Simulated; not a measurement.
## Nudged elastic band run: H2Pb6O7

The input (input.yaml):

```yaml
crystal:
  lattice:
    - [5.621499, 0.0, 0.0]
    - [-2.810749, 5.75594, 0.0]
    - [0.0, 0.0, 18.7171]
  atoms:
    - { symbol: Pb, position: [0.71537167, 0.93088828, 0.12558369] }
    - { symbol: Pb, position: [0.4004284, 0.3008568, 0.0876961] }
    - { symbol: O, position: [0.0, 0.0, 0.0534271] }
    - { symbol: O, position: [0.5, 0.0, 0.0534271] }
    - { symbol: Pb, position: [0.43585821, 0.3722395, 0.28443744] }
    - { symbol: Pb, position: [0.05217611, 0.60540865, 0.18391693] }
    - { symbol: O, position: [0.64932615, 0.2938017, 0.20009241] }
    - { symbol: O, position: [0.14525733, 0.2951403, 0.199951] }
    - { symbol: Pb, position: [1.05468816, 0.60873741, 0.3728497] }
    - { symbol: Pb, position: [0.7614177, 1.02248784, 0.27874959] }
    - { symbol: O, position: [0.34552591, 0.69785204, 0.29066643] }
    - { symbol: O, position: [0.85110336, 0.69647258, 0.29056184] }
    - { symbol: O, position: [0.27262741, 1.0019859, 0.42743994] }
    - { symbol: H, position: [0.32103668, 1.12673702, 0.3903507] }
    - { symbol: H, position: [0.17264329, 1.03795701, 0.46401217] }
basis:
  ecutwfc: 420.0
kpoints:
  mp_grid: { grid: [3, 3, 1] }
hamiltonian:
  xc: lda
scf:
  occupations: { method: gaussian, width: 0.02 }
  lower_state_search: "off"
neb:
  images: 5
  f_tol: 0.05
  initial_path: idpp
  max_iterations: 80
  constraints: [{ sites: [1, 2, 3] }]
  final_atoms:
    - { symbol: Pb, position: [0.73326985, 0.96693839, 0.13327639] }
    - { symbol: Pb, position: [0.40042834, 0.30085674, 0.08769614] }
    - { symbol: O, position: [0.0, 0.0, 0.05342708] }
    - { symbol: O, position: [0.49999999, 0.0, 0.05342708] }
    - { symbol: Pb, position: [0.35314066, 0.21267823, 0.27946823] }
    - { symbol: Pb, position: [0.02374318, 0.55136124, 0.20550005] }
    - { symbol: O, position: [0.62325443, 0.24313387, 0.18470992] }
    - { symbol: O, position: [0.11541601, 0.24477607, 0.1848147] }
    - { symbol: Pb, position: [0.97401029, 0.50551808, 0.40130429] }
    - { symbol: Pb, position: [0.6473579, 0.81694036, 0.31818325] }
    - { symbol: O, position: [0.25152621, 0.52066305, 0.30596758] }
    - { symbol: O, position: [0.75973123, 0.52523195, 0.30180789] }
    - { symbol: O, position: [-0.35228992, 0.67745993, 0.42485996] }
    - { symbol: H, position: [0.75706028, 1.16659002, 0.39110859] }
    - { symbol: H, position: [-0.30701308, 0.79340818, 0.46261183] }
  order_check: true
```

Launched with:

```bash
$ dft run input.yaml --threads 4 --pin off --max-ram 10240MiB --backend cpu --events-out ev --progress --plain --runs-dir out
```

Output, in part (warnings, iteration lines):

```
NEB end point (image 0): max|allowed force component| = 8.016e-3 eV/Å (the criterion of neb.relax_end_points is 1.000e-2)
NEB end point (image 6): max|allowed force component| = 1.924e-2 eV/Å (the criterion of neb.relax_end_points is 1.000e-2)
NEB iter   1: max|band force component| = 1.572e0 eV/Å  barrier→ = 3.1015 eV  barrier← = 1.8586 eV  Δτ_max = 0.2000 Å  (114 SCF iters)
NEB iter   2: max|band force component| = 1.047e0 eV/Å  barrier→ = 2.3070 eV  barrier← = 1.0641 eV  Δτ_max = 0.2000 Å  (89 SCF iters)
NEB iter   3: max|band force component| = 1.412e0 eV/Å  barrier→ = 1.8841 eV  barrier← = 0.6412 eV  Δτ_max = 0.2000 Å  (78 SCF iters)
NEB iter   4: max|band force component| = 4.222e0 eV/Å  barrier→ = 1.6944 eV  barrier← = 0.4514 eV  Δτ_max = 0.1046 Å  (79 SCF iters)
NEB iter   5: max|band force component| = 1.807e0 eV/Å  barrier→ = 1.5986 eV  barrier← = 0.3557 eV  Δτ_max = 0.1039 Å  (80 SCF iters)
NEB iter   6: max|band force component| = 8.779e-1 eV/Å  barrier→ = 1.5535 eV  barrier← = 0.3105 eV  Δτ_max = 0.2000 Å  (70 SCF iters)
NEB iter   7: max|band force component| = 6.639e-1 eV/Å  barrier→ = 1.5226 eV  barrier← = 0.2797 eV  Δτ_max = 0.2000 Å  (82 SCF iters)
NEB iter   8: max|band force component| = 3.375e-1 eV/Å  barrier→ = 1.5292 eV  barrier← = 0.2862 eV  CI = image 3  Δτ_max = 0.2000 Å  (72 SCF iters)
[... lines left out ...]
NEB iter  25: max|band force component| = 6.714e-2 eV/Å  barrier→ = 1.5033 eV  barrier← = 0.2604 eV  CI = image 3  Δτ_max = 0.0125 Å  (47 SCF iters)
NEB iter  26: max|band force component| = 6.710e-2 eV/Å  barrier→ = 1.5033 eV  barrier← = 0.2604 eV  CI = image 3  Δτ_max = 0.0063 Å  (45 SCF iters)
NEB iter  27: max|band force component| = 6.168e-2 eV/Å  barrier→ = 1.5032 eV  barrier← = 0.2603 eV  CI = image 3  Δτ_max = 0.0031 Å  (42 SCF iters)
```

The run converged. Beside the main top the profile has a ripple of under 15 meV (maxima at images 3, 5), which may be a very shallow well or noise. By the program's own check the climbing image is of a kind that is not told: the force calls were inconclusive, a negative curvature could not be distinguished from the path's own, the only one lies far off the path, or fixed occupations may fill a level only in part (lowest curvatures found: -0.21 and 0.08 eV/Å²). Limits of this set-up: coarse k mesh, thin slab, slab without dipole correction, no dispersion correction for a molecule that may bind weakly.

Final band (atoms are numbered from 1 in the order of the input):

```json
{"image": "0", "path coordinate (Å)": "0.00", "energy (eV)": "0.00", "Pb1–Pb10 (Å)": "2.91", "O13–H14 (Å)": "1.00", "Pb1–O7 (Å)": "2.87"}
{"image": "1", "path coordinate (Å)": "1.35", "energy (eV)": "0.27", "Pb1–Pb10 (Å)": "2.99", "O13–H14 (Å)": "1.03", "Pb1–O7 (Å)": "2.64"}
{"image": "2", "path coordinate (Å)": "2.71", "energy (eV)": "1.44", "Pb1–Pb10 (Å)": "3.23", "O13–H14 (Å)": "2.56", "Pb1–O7 (Å)": "2.66"}
{"image": "3", "path coordinate (Å)": "4.06", "energy (eV)": "1.50", "Pb1–Pb10 (Å)": "3.22", "O13–H14 (Å)": "3.24", "Pb1–O7 (Å)": "2.47"}
{"image": "4", "path coordinate (Å)": "5.38", "energy (eV)": "1.31", "Pb1–Pb10 (Å)": "3.32", "O13–H14 (Å)": "2.74", "Pb1–O7 (Å)": "2.28"}
{"image": "5", "path coordinate (Å)": "6.70", "energy (eV)": "1.31", "Pb1–Pb10 (Å)": "3.42", "O13–H14 (Å)": "2.74", "Pb1–O7 (Å)": "2.32"}
{"image": "6", "path coordinate (Å)": "8.02", "energy (eV)": "1.24", "Pb1–Pb10 (Å)": "3.57", "O13–H14 (Å)": "2.98", "Pb1–O7 (Å)": "2.32"}
```

Time of the run: 26 min on 4 threads of AMD EPYC 7B13 (Zen 3), with other jobs on the host, peak memory 2.7 GiB.
